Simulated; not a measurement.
# Molecular dynamics of W6C6F

input.yaml

```yaml
accuracy: low
crystal:
  lattice:
    - [5.7877, 0.0, 0.0]
    - [0.0, 5.6598, 0.0]
    - [0.0, 0.0, 20.68306]
  atoms:
    - { symbol: W, position: [0.0, 0.0, 0.0483487] }
    - { symbol: C, position: [0.0, 0.25, 0.1291281] }
    - { symbol: W, position: [0.25, 0.0, 0.1695178] }
    - { symbol: C, position: [0.25, 0.25, 0.2502972] }
    - { symbol: W, position: [0.0, 0.0, 0.2906869] }
    - { symbol: C, position: [0.0, 0.25, 0.3714663] }
    - { symbol: W, position: [0.0, 0.5, 0.0483487] }
    - { symbol: C, position: [0.0, 0.75, 0.1291281] }
    - { symbol: W, position: [0.25, 0.5, 0.1695178] }
    - { symbol: C, position: [0.25, 0.75, 0.2502972] }
    - { symbol: W, position: [0.0, 0.5, 0.2906869] }
    - { symbol: C, position: [0.0, 0.75, 0.3714663] }
    - { symbol: W, position: [0.5, 0.0, 0.0483487] }
    - { symbol: C, position: [0.5, 0.25, 0.1291281] }
    - { symbol: W, position: [0.75, 0.0, 0.1695178] }
    - { symbol: C, position: [0.75, 0.25, 0.2502972] }
    - { symbol: W, position: [0.5, 0.0, 0.2906869] }
    - { symbol: C, position: [0.5, 0.25, 0.3714663] }
    - { symbol: W, position: [0.5, 0.5, 0.0483487] }
    - { symbol: C, position: [0.5, 0.75, 0.1291281] }
    - { symbol: W, position: [0.75, 0.5, 0.1695178] }
    - { symbol: C, position: [0.75, 0.75, 0.2502972] }
    - { symbol: W, position: [0.5, 0.5, 0.2906869] }
    - { symbol: C, position: [0.5, 0.75, 0.3714663] }
    - { symbol: F, position: [0.7181467, 0.7035905, 0.5418236] }
    - { symbol: F, position: [0.7174896, 0.4526991, 0.5442411] }
basis:
  ecutwfc: 420.0
kpoints:
  mp_grid: { grid: [3, 3, 1] }
hamiltonian:
  xc: pbe
  pseudopotentials: { kind: paw, paw: { folder: soft_1 } }
scf:
  occupations: { method: fermi_dirac, width: 0.1 }
  lower_state_search: "off"
  max_iter: 93
md:
  timestep: 6
  n_steps: 200
  ensemble: nve
  initial_velocities: zero
  seed: 997038
  initial_site_velocities:
    - { site: 24, velocity: [0.009162, 0.0, -0.010918] }
    - { site: 25, velocity: [0.009162, 0.0, -0.010918] }
  constraints: [{ sites: [0, 6, 12, 18] }]
```

Run as:

```bash
$ dft run input.yaml --threads 4 --pin off --max-ram 10240MiB --backend cpu --events-out ev --progress --plain --runs-dir out
```

It starts from an unrelaxed structure (largest force component 2.99 eV/Å).

Output, in part (one step line in 2):

```
md step     0: t =     0.00 fs  T =   140.7 K  F+E_penalty+E_count = -129226.73683257 eV  E_kin = 0.400002 eV  conserved = -129226.33683084 eV  (13 SCF iters)
md step     2: t =    12.00 fs  T =   518.7 K  F+E_penalty+E_count = -129227.87620462 eV  E_kin = 1.474912 eV  conserved = -129226.40129269 eV  (9 SCF iters)
md step     4: t =    24.00 fs  T =   392.9 K  F+E_penalty+E_count = -129227.51339787 eV  E_kin = 1.117162 eV  conserved = -129226.39623615 eV  (10 SCF iters)
md step     6: t =    36.00 fs  T =   488.9 K  F+E_penalty+E_count = -129227.84958109 eV  E_kin = 1.390252 eV  conserved = -129226.45932885 eV  (10 SCF iters)
md step     8: t =    48.00 fs  T =   479.6 K  F+E_penalty+E_count = -129227.73729466 eV  E_kin = 1.363752 eV  conserved = -129226.37354281 eV  (8 SCF iters)
md step    10: t =    60.00 fs  T =   251.7 K  F+E_penalty+E_count = -129227.06017432 eV  E_kin = 0.715762 eV  conserved = -129226.34441195 eV  (9 SCF iters)
md step    12: t =    72.00 fs  T =   540.6 K  F+E_penalty+E_count = -129227.96270148 eV  E_kin = 1.537181 eV  conserved = -129226.42552076 eV  (9 SCF iters)
md step    14: t =    84.00 fs  T =   367.8 K  F+E_penalty+E_count = -129227.39217419 eV  E_kin = 1.045935 eV  conserved = -129226.34623919 eV  (9 SCF iters)
md step    16: t =    96.00 fs  T =   366.2 K  F+E_penalty+E_count = -129227.42638267 eV  E_kin = 1.041308 eV  conserved = -129226.38507424 eV  (8 SCF iters)
md step    18: t =   108.00 fs  T =   525.8 K  F+E_penalty+E_count = -129227.91479026 eV  E_kin = 1.495363 eV  conserved = -129226.41942728 eV  (9 SCF iters)
md step    20: t =   120.00 fs  T =   348.3 K  F+E_penalty+E_count = -129227.34445054 eV  E_kin = 0.990423 eV  conserved = -129226.35402725 eV  (11 SCF iters)
md step    22: t =   132.00 fs  T =   514.6 K  F+E_penalty+E_count = -129227.82294713 eV  E_kin = 1.463291 eV  conserved = -129226.35965625 eV  (11 SCF iters)
md step    24: t =   144.00 fs  T =  1004.3 K  F+E_penalty+E_count = -129229.22394282 eV  E_kin = 2.856030 eV  conserved = -129226.36791288 eV  (12 SCF iters)
md step    26: t =   156.00 fs  T = 17307.2 K  F+E_penalty+E_count = -129217.84844988 eV  E_kin = 49.216772 eV  conserved = -129168.63167763 eV  (31 SCF iters)
md step    28: t =   168.00 fs  T = 8911675.5 K  F+E_penalty+E_count = -129212.28924552 eV  E_kin = 25342.309526 eV  conserved = -103869.97971925 eV  (26 SCF iters)
md step    30: t =   180.00 fs  T = 11644628.4 K  F+E_penalty+E_count = -129158.14149904 eV  E_kin = 33114.062377 eV  conserved = -96044.07912156 eV  (14 SCF iters)
md step    32: t =   192.00 fs  T = 11695724.5 K  F+E_penalty+E_count = -129158.00609387 eV  E_kin = 33259.365338 eV  conserved = -95898.64075544 eV  (12 SCF iters)
md step    34: t =   204.00 fs  T = 11113604.3 K  F+E_penalty+E_count = -129196.38111991 eV  E_kin = 31603.978543 eV  conserved = -97592.40257713 eV  (13 SCF iters)
md step    36: t =   216.00 fs  T = 36224074.4 K  F+E_penalty+E_count = -128309.15403992 eV  E_kin = 103011.123934 eV  conserved = -25298.03010619 eV  (19 SCF iters)
md step    38: t =   228.00 fs  T = 182136185.4 K  F+E_penalty+E_count = -129110.65726820 eV  E_kin = 517944.308884 eV  conserved = 388833.65161623 eV  (21 SCF iters)
md step    40: t =   240.00 fs  T = 183834313.4 K  F+E_penalty+E_count = -129156.01779397 eV  E_kin = 522773.309519 eV  conserved = 393617.29172528 eV  (16 SCF iters)
md step    42: t =   252.00 fs  T = 183260816.3 K  F+E_penalty+E_count = -129126.20736804 eV  E_kin = 521142.444279 eV  conserved = 392016.23691057 eV  (17 SCF iters)
md step    44: t =   264.00 fs  T = 179144479.1 K  F+E_penalty+E_count = -129015.57417283 eV  E_kin = 509436.734011 eV  conserved = 380421.15983855 eV  (16 SCF iters)
md step    46: t =   276.00 fs  T = 184947954.9 K  F+E_penalty+E_count = -128809.17181626 eV  E_kin = 525940.193950 eV  conserved = 397131.02213378 eV  (32 SCF iters)
md step    48: t =   288.00 fs  T = 213930773.4 K  F+E_penalty+E_count = -128572.00766602 eV  E_kin = 608359.213956 eV  conserved = 479787.20629011 eV  (20 SCF iters)
md step    50: t =   300.00 fs  T = 229939903.4 K  F+E_penalty+E_count = -128341.85517602 eV  E_kin = 653884.696782 eV  conserved = 525542.84160578 eV  (15 SCF iters)
md step    52: t =   312.00 fs  T = 247130234.6 K  F+E_penalty+E_count = -128337.09405251 eV  E_kin = 702769.184977 eV  conserved = 574432.09092465 eV  (26 SCF iters)
md step    54: t =   324.00 fs  T = 330785672.1 K  F+E_penalty+E_count = -127170.93837704 eV  E_kin = 940661.823812 eV  conserved = 813490.88543468 eV  (15 SCF iters)
md step    56: t =   336.00 fs  T = 450322410.8 K  F+E_penalty+E_count = -128805.78111949 eV  E_kin = 1280590.835410 eV  conserved = 1151785.05429044 eV  (19 SCF iters)
md step    58: t =   348.00 fs  T = 491272310.0 K  F+E_penalty+E_count = -125632.93897178 eV  E_kin = 1397040.881791 eV  conserved = 1271407.94281886 eV  (19 SCF iters)
md step    60: t =   360.00 fs  T = 572399016.8 K  F+E_penalty+E_count = -128270.71313573 eV  E_kin = 1627742.518505 eV  conserved = 1499471.80536880 eV  (25 SCF iters)
md step    62: t =   372.00 fs  T = 606960422.4 K  F+E_penalty+E_count = -125037.41633483 eV  E_kin = 1726025.478064 eV  conserved = 1600988.06172958 eV  (17 SCF iters)
md step    64: t =   384.00 fs  T = 802424087.6 K  F+E_penalty+E_count = -127604.45518197 eV  E_kin = 2281869.407477 eV  conserved = 2154264.95229532 eV  (18 SCF iters)
md step    66: t =   396.00 fs  T = 799214733.2 K  F+E_penalty+E_count = -128360.19891054 eV  E_kin = 2272742.902239 eV  conserved = 2144382.70332853 eV  (18 SCF iters)
md step    68: t =   408.00 fs  T = 867288271.3 K  F+E_penalty+E_count = -128075.93800325 eV  E_kin = 2466324.982567 eV  conserved = 2338249.04456409 eV  (17 SCF iters)
md step    70: t =   420.00 fs  T = 849953988.7 K  F+E_penalty+E_count = -127560.94095872 eV  E_kin = 2417031.136839 eV  conserved = 2289470.19588037 eV  (15 SCF iters)
md step    72: t =   432.00 fs  T = 936282860.4 K  F+E_penalty+E_count = -126194.66759342 eV  E_kin = 2662526.273752 eV  conserved = 2536331.60615898 eV  (25 SCF iters)
md step    74: t =   444.00 fs  T = 943097153.6 K  F+E_penalty+E_count = -127820.74856479 eV  E_kin = 2681904.215404 eV  conserved = 2554083.46683878 eV  (17 SCF iters)
md step    76: t =   456.00 fs  T = 1053462564.8 K  F+E_penalty+E_count = -124484.18797666 eV  E_kin = 2995752.539928 eV  conserved = 2871268.35195091 eV  (15 SCF iters)
md step    78: t =   468.00 fs  T = 1096126417.3 K  F+E_penalty+E_count = -128879.38640237 eV  E_kin = 3117076.589696 eV  conserved = 2988197.20329352 eV  (18 SCF iters)
```

The calculation hadn't finished when its time ran out. The conserved energy changed by up to 1.2e+08 meV per atom, so the integration failed: the time step of 6 fs is too long for the fastest motions that this run met, and the later frames carry no physical meaning.

Mean squared displacements from the first frame to the last: W 149536.54 Å², C 4917083.13 Å², F 513290.06 Å².

Last frame:

```xyz
26
Lattice="5.7877 0.0000 0.0000 0.0000 5.6598 0.0000 0.0000 0.0000 20.6831" Properties=species:S:1:pos:R:3
W 0.000 0.000 1.000
C -107.182 -1122.275 621.331
W -34.529 -332.985 330.840
C 263.852 -326.116 492.603
W -265.085 -10.134 -117.070
C -3037.583 2454.753 -428.893
W 0.000 2.830 1.000
C -213.016 2772.509 334.660
W -33.291 192.237 131.919
C 145.182 52.945 35.922
W 308.506 -291.936 389.149
C -753.797 594.141 -1115.375
W 2.894 0.000 1.000
C 1568.667 1053.880 746.650
W 150.632 -69.081 227.815
C -1526.297 -160.446 -397.204
W -197.929 -55.524 -154.292
C -1191.366 -2881.801 -1647.560
W 2.894 2.830 1.000
C -951.381 987.345 -193.211
W 282.181 -226.313 -433.913
C 411.298 -1289.876 736.018
W 118.644 781.510 150.204
C -844.130 1173.177 -2437.932
F 993.570 159.527 -63.875
F -127.708 17.549 25.331
```

Time of the run: 78 min on 4 threads of Arm Neoverse V2, on a shared host, peak memory 2.8 GiB.
